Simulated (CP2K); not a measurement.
Runs of CP2K 2026.2 on TePb2S. Symmetry: R-3m, No. 166, trigonal system. The conventional cell has a = 4.444 Å, b = 4.444 Å, c = 21.780 Å, α = 90.00°, β = 90.00°, γ = 120.00°. Pb (site symmetry 3m) is surrounded by 3 S at 3.04 Å and 3 Te at 3.25 Å. Te (site symmetry -3m) has 6 Pb at 3.25 Å as nearest neighbours. Around S (site symmetry -3m) lie 6 Pb at 3.04 Å. The cell comes from a database or a generator and needn't be the stable form of this composition.

```csv
task,level,potentials or basis,smearing,EPS_DEFAULT,NGRIDS,points a segment of the path (NPOINTS),bands added on the path,MPI ranks,gap on the mesh (eV),pressure (GPa),largest force (eV/Å)
band structure,r2SCAN,"POTENTIAL_UZH Pb GTH-SCAN-q4, Te GTH-SCAN-q6, S GTH-SCAN-q6; TZVP-MOLOPT-SCAN-GTH basis",fermi-dirac 0.1 eV,1.0E-9,4,8,2,3,(b),-1.7,0.05
band structure,LDA,"GTH_POTENTIALS Pb GTH-PADE-q4, Te GTH-PADE-q6, S GTH-PADE-q6; TZVP-MOLOPT-PBE-GTH basis",fermi-dirac 0.0259 eV,1.0E-9,5,10,4,3,0.64,(c),-
band structure,TB-mBJ,"POTENTIAL_UZH Pb GTH-PBE-q4, Te GTH-PBE-q6, S GTH-PBE-q6; TZVP-MOLOPT-PBE-GTH basis",fermi-dirac 0.01 eV,1.0E-9,4,10,4,3,0.91,-,-
single point,PBE,"POTENTIAL_UZH Pb GTH-PBE-q4, Te GTH-PBE-q6, S GTH-PBE-q6; TZVP-MOLOPT-PBE-GTH basis",fermi-dirac 0.05 eV,1.0E-10,4,-,-,3,0.63,0.5,0.01
band structure,PBEsol,"POTENTIAL_UZH Pb GTH-PBE-q4, Te GTH-PBE-q6, S GTH-PBE-q6; TZVP-MOLOPT-PBE-GTH basis",fermi-dirac 0.05 eV,1.0E-9,4,8,2,3,(a),-0.7,0.05
```

Alike in all rows: no spin polarisation; cell as given; k mesh 7 × 7 × 7.

Estimate the missing entries.

(a) 0.53; (b) 0.84; (c) -4.5.

Caveats: spin-orbit coupling is left out, which as a rule narrows the gap of such compounds by several tenths of an eV; the basis of atomic orbitals isn't converged, which shifts pressures, moduli and gaps; the mesh misses the band edges, which the band path finds closer together (some runs); the potentials were made for another functional, which shifts forces and pressure (some runs); this is a model potential without an energy functional, so only levels have meaning (some runs); an odd mesh through Γ misses points on the zone boundary, where band edges often lie (some runs).

A k mesh can miss the band edges, and the runs leave out spin-orbit coupling on Pb, Te.

Wall time of the runs with 4 atoms in the input: LDA band structure, 23 s; PBEsol band structure, 25 s; PBE single point, 32 s; r2SCAN band structure, 48 s; TB-mBJ band structure, 82 s. They ran on 3 MPI ranks of Arm Neoverse N1. Launch command of the longest: `OMP_NUM_THREADS=1 mpirun -n 3 cp2k.psmp -i tepb2s_bands.inp -o tepb2s_bands.out`. This isn't a like-for-like benchmark. The hosts were shared, so the times are rough.
